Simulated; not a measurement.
# TiAl: a line through an energy map, part 2 of 2

One line of a two-coordinate grid on TiAl (Pm-3m, No. 221; 2 atoms in the cell): c/a of the conventional cell is varied, at volume per atom = 16.98 Å³.

DFT PBEsol, scalar-relativistic, plane waves, PAW.

### Step 7. Grid point (16.98 Å³, 1.097)

File input.yaml:

```yaml
crystal:
  lattice:
    - [3.139899017, 0.0, 0.0]
    - [0.0, 3.139899017, 0.0]
    - [0.0, 0.0, 3.4447832116]
  atoms:
    - { symbol: Ti, position: [0.0, 0.0, 0.0] }
    - { symbol: Al, position: [0.5, 0.5, 0.5] }
basis:
  ecutwfc: 520.0
kpoints:
  mp_grid: { grid: [16, 16, 16] }
hamiltonian:
  xc: pbesol
scf:
  occupations: { method: gaussian, width: 0.15 }
output:
  forces: true
  stress: true
  eigenvalues: true
```

The run is started by

```console
$ dft run input.yaml --threads 1 --pin off --max-ram 2048MiB --backend cpu --events-out ev --progress --plain --runs-dir out
```

The program printed (excerpt; [...] marks lines left out):

```text
Warning: RAYON_NUM_THREADS=1 ignored (pool sized by the plan → 1); use --threads N
[...]
Pseudopotentials: kind: paw
Pseudopotential: Ti, paw, valence charge 12, recommended cutoff 420 eV (normal), Ti.paw
Pseudopotential: Al, paw, valence charge 3, recommended cutoff 420 eV (normal), Al.paw
Functional definition: PBEsol
[...]
Crystal: 2 atoms, lattice volume = 33.962 Å³
Basis set: ecut = 520 eV, 937 PW (Γ), exchange–correlation on 48×48×54 points (8 copies of the dense FFT grid, shifted against one another)
Bands: 12, of which v1, the nominal top of the filled ones, is band 8 counted from 1 (7 counted from 0)
Symmetry: 16 space group operations
Space group: P4/mmm (ITA 123), of the structure as read, at distance tolerance 3.2e-5 Å
k-points: 405 of 4096
[...]
SCF iter   1: F=—  HF=-2998.979503 eV  |F-HF|=—  |Δ(HF+E_count)|=         —  Δρ=3.43e-3  dr2=7.36e-3  ethr=1.77e-3  ⟨swp⟩=5.0  Hψ=24622  notcnv=0
[...]
SCF iter   6: F=-2998.977319 eV  HF=-2998.977319 eV  |F-HF|=8.84e-10  |Δ(HF+E_count)|=  8.51e-10  Δρ=1.89e-6  dr2=1.31e-9  ethr=1.41e-10  ⟨swp⟩=2.3  Hψ=15299  notcnv=0
[...]
SCF converged after 6 iterations
Free energy (F): -2998.977319 eV
[...]
E sigma→0 (E₀):  -2998.961399 eV
Entropy (-TS):   -0.031840 eV (-15.920 meV/atom)
Fermi energy:    10.563793 eV
[...]
--- Forces (eV/Å), atoms counted from 1 ---
  atom   1  Ti    -0.00000000     0.00000000     0.00000000
  atom   2  Al     0.00000000     0.00000000     0.00000000
[...]
--- Stress (GPa, compression-positive) ---
       -9.905216       0.000000       0.000000
        0.000000      -9.905216       0.000000
        0.000000       0.000000      -3.389482
  P = ⅓ Tr σ = -7.7333 GPa (-77.333 kbar)
--- Band table (eV; the first three rows and the last of 405) ---
  k-point 0: bands = ["-46.1184", "-22.4961", "-22.3893", "-22.3893", "1.6103", "9.1817", "9.4149", "12.2006", "12.2006", "12.5918", "13.2765", "15.6177"]
[...]
```

Wall time 11 s (1 thread of AMD EPYC 7R43 (Zen 3), shared host); peak memory 0.54 GiB.

Energy on the map's scale: 11 meV/atom.

### Step 8. Grid point (16.98 Å³, 1.204)

Edit input.yaml of step 7 so:

```diff
@@ -2,5 +2,5 @@
   lattice:
-    - [3.139899017, 0.0, 0.0]
-    - [0.0, 3.139899017, 0.0]
-    - [0.0, 0.0, 3.4447832116]
+    - [3.0443295675, 0.0, 0.0]
+    - [0.0, 3.0443295675, 0.0]
+    - [0.0, 0.0, 3.6644595004]
   atoms:
```

The run is started by

```console
$ dft run input.yaml --threads 1 --pin off --max-ram 2048MiB --backend cpu --events-out ev --progress --plain --runs-dir out
```

The program printed (excerpt; [...] marks lines left out):

```text
[...]
SCF converged after 6 iterations
Free energy (F): -2999.083456 eV
[...]
E sigma→0 (E₀):  -2999.070417 eV
Entropy (-TS):   -0.026079 eV (-13.040 meV/atom)
Fermi energy:    10.445034 eV
[...]
--- Forces (eV/Å), atoms counted from 1 ---
  atom   1  Ti    -0.00000000     0.00000000     0.00000000
  atom   2  Al     0.00000000    -0.00000000     0.00000000
[...]
--- Stress (GPa, compression-positive) ---
      -10.614343       0.000000       0.000000
        0.000000     -10.614343       0.000000
        0.000000       0.000000      -2.078933
  P = ⅓ Tr σ = -7.7692 GPa (-77.692 kbar)
--- Band table (eV; the first three rows and the last of 405) ---
  k-point 0: bands = ["-46.1337", "-22.5642", "-22.3516", "-22.3516", "1.5849", "8.9850", "9.4869", "11.9680", "12.1724", "12.1724", "12.8708", "16.4933"]
[...]
```

It took 13 s on 1 thread of AMD EPYC 7R43 (Zen 3), shared host; peak memory 0.53 GiB.

That is −42 meV/atom from the zero.

### Step 9. Point (16.98 Å³, 1.321)

Edit input.yaml of step 8 so:

```diff
@@ -2,5 +2,5 @@
   lattice:
-    - [3.0443295675, 0.0, 0.0]
-    - [0.0, 3.0443295675, 0.0]
-    - [0.0, 0.0, 3.6644595004]
+    - [2.9516375494, 0.0, 0.0]
+    - [0.0, 2.9516375494, 0.0]
+    - [0.0, 0.0, 3.8982277114]
   atoms:
```

The run is started by

```console
$ dft run input.yaml --threads 1 --pin off --max-ram 2048MiB --backend cpu --events-out ev --progress --plain --runs-dir out
```

The program printed (excerpt; [...] marks lines left out):

```text
[...]
SCF converged after 6 iterations
Free energy (F): -2999.178327 eV
[...]
E sigma→0 (E₀):  -2999.167131 eV
Entropy (-TS):   -0.022394 eV (-11.197 meV/atom)
Fermi energy:    10.360575 eV
[...]
--- Forces (eV/Å), atoms counted from 1 ---
  atom   1  Ti    -0.00000000    -0.00000000     0.00000000
  atom   2  Al     0.00000000    -0.00000000     0.00000000
[...]
--- Stress (GPa, compression-positive) ---
       -9.556877       0.000000       0.000000
        0.000000      -9.556877       0.000000
        0.000000       0.000000      -4.153050
  P = ⅓ Tr σ = -7.7556 GPa (-77.556 kbar)
--- Band table (eV; the first three rows and the last of 405) ---
  k-point 0: bands = ["-46.1574", "-22.6309", "-22.3100", "-22.3100", "1.5390", "8.7502", "9.5262", "10.8293", "12.2211", "12.2211", "13.1440", "17.0687"]
[...]
```

It took 15 s on 1 thread of AMD EPYC 7R43 (Zen 3), shared host; peak memory 0.52 GiB.

On the map this point reads −90 meV/atom.

### Step 10. A run with other settings

Edit input.yaml of step 9 so:

```diff
@@ -9,3 +9,3 @@
 basis:
-  ecutwfc: 520.0
+  ecutwfc: 30
 kpoints:
@@ -16,5 +16,6 @@
   occupations: { method: gaussian, width: 0.15 }
+  max_iter: 75
 output:
   forces: true
+  eigenvalues: true
   stress: true
-  eigenvalues: true
```

The run is started by

```console
$ dft run input.yaml --threads 1 --pin off --max-ram 2048MiB --backend cpu --events-out ev --progress --plain --runs-dir out
```

The program printed:

```text
Error: inconsistent input (basis.ecutwfc, kpoints, scf.occupations.method): the automatic band count, capped at the 8 plane waves of the smallest per-k basis (k-point 404, counted from 0 among those solved), leaves no empty band above the 8 bands per channel that the deck's 15 electrons occupy, and the occupations search for the Fermi level (a smearing at a finite width, or tetrahedra): a level found among occupied bands alone can fill a metal as an insulator; raise basis.ecutwfc until the smallest per-k basis, which caps the automatic band count, holds at least 9 plane waves (see scf.n_extra_bands in the input reference)
```

Wall time 0.16 s (1 thread of AMD EPYC 7R43 (Zen 3), shared host); peak memory 0.1 GiB.

### Step 11. Why it ended so

The program refused the input before any cycle. Its message: «inconsistent input (basis.ecutwfc, kpoints, scf.occupations.method): the automatic band count, capped at the 8 plane waves of the smallest per-k basis (k-point 404, counted from 0 among those solved) ...»

In the input, basis.ecutwfc is 30. The cutoff lies far under what these potentials need.

Remedy: set basis.ecutwfc to 520.0.

### Step 12. Point (16.98 Å³, 1.449)

Edit input.yaml of step 9 so:

```diff
@@ -2,5 +2,5 @@
   lattice:
-    - [2.9516375494, 0.0, 0.0]
-    - [0.0, 2.9516375494, 0.0]
-    - [0.0, 0.0, 3.8982277114]
+    - [2.8618154506, 0.0, 0.0]
+    - [0.0, 2.8618154506, 0.0]
+    - [0.0, 0.0, 4.146770588]
   atoms:
@@ -20 +20,5 @@
   eigenvalues: true
+  write_density: true
+  write_potential: true
+  elf: true
+  volumetric_format: npy
```

The run is started by

```console
$ dft run input.yaml --threads 1 --pin off --max-ram 2048MiB --backend cpu --events-out ev --progress --plain --runs-dir out
```

The program printed (excerpt; [...] marks lines left out):

```text
[...]
SCF converged after 6 iterations
Free energy (F): -2999.216302 eV
[...]
E sigma→0 (E₀):  -2999.205475 eV
Entropy (-TS):   -0.021656 eV (-10.828 meV/atom)
Fermi energy:    10.300484 eV
[...]
--- Forces (eV/Å), atoms counted from 1 ---
  atom   1  Ti     0.00000000     0.00000000     0.00000000
  atom   2  Al     0.00000000    -0.00000000     0.00000000
[...]
--- Stress (GPa, compression-positive) ---
       -7.558229       0.000000       0.000000
        0.000000      -7.558229       0.000000
        0.000000       0.000000      -7.861629
  P = ⅓ Tr σ = -7.6594 GPa (-76.594 kbar)
--- Band table (eV; the first three rows and the last of 405) ---
  k-point 0: bands = ["-46.1697", "-22.6614", "-22.2543", "-22.2543", "1.4772", "8.4891", "9.5180", "9.8484", "12.3546", "12.3546", "13.4158", "16.0687"]
[...]
```

It took 16 s on 1 thread of AMD EPYC 7R43 (Zen 3), shared host; peak memory 0.53 GiB.

Density in a lattice plane of the grid's cell (edges 2.86 and 4.15 Å, at 0.000 of the third edge), which holds Ti.

Ten even steps from ' ' (0.12 e/Å³) to '@' (10.20 e/Å³):
```
@@%%**--..              ..--**%%
****==::                  ::==**
--::..                      ..::
                                
                                
                                
                                
                                
                                
                                
                                
                                
                                
                                
                                
                                
--::..                      ..::
****==::                  ::==**
@@%%**--..              ..--**%%
@@@@##==::              ::==##@@
```
Columns run along the first of these edges and rows up along the second, over one cell in 16 and 20 even steps from the bottom left corner. Atoms in the plane (fractional): Ti at (0.00, 0.00).

ELF in the same plane.

Ten even steps from '0' (0.00) to '9' (0.68):
```
1379853343358973
7898633454336898
9985323565323589
5432224676422234
1111246787642111
1112467898764211
2234678999876432
4445789999987544
4556789999987655
5556789999987655
4556789999987655
4445789999987544
2234678999876432
1112467898764211
1111246787642111
5432224676422234
9985323565323589
7898633454336898
1379853343358973
0069853343358960
```
Columns run along the first of these edges and rows up along the second, over one cell in 16 and 20 even steps from the bottom left corner. Atoms in the plane (fractional): Ti at (0.00, 0.00).

Both are smooth fields of the valence electrons: close to the nuclei they are not physical.

Maxima of ELF outside the ion cores: 0.76 beside Al, off the lines to its neighbours, 1.1 Å from Al; 0.68 on the Al–Al line, 1.3 Å from Al.

Energy on the map's scale: −109 meV/atom.

### Step 13. The line in numbers

The summary covers parts 1 to 2.

```
c/a of the conventional cell  step  energy (meV/atom)  slope (meV/atom per unit)  pressure (GPa)
                       0.831     3                 17                        −59           −6.78
                       0.911     4                 23                        146           −7.54
                       1.000     6                 32                          0           −7.78
                       1.097     7                 11                       −420           −7.73
                       1.204     8                −42                       −501           −7.77
                       1.321     9                −90                       −289           −7.76
                       1.449    12               −109                         15           −7.66
```

Energies count from the relaxed crystal. Slopes come from the forces (and the stress, where the cell changes), not from differences of energies.

| run | outcome |
| --- | --- |
| step 5, run with ecutwfc 200 eV, preconditioner kerker (against step 4) | +2.92 eV/atom; the pressure goes from -7.5 to -9.7 GPa |
| step 10, run with ecutwfc 30 (against step 9) | refused |

The lowest point computed is at the end of the line, 1.449, but the slope there points inward, so the minimum lies between it and the next point. The highest point computed, at 1.000, lies 141 meV/atom above the lowest. This is one cut through a surface in two coordinates; the map's lowest point lies off it.
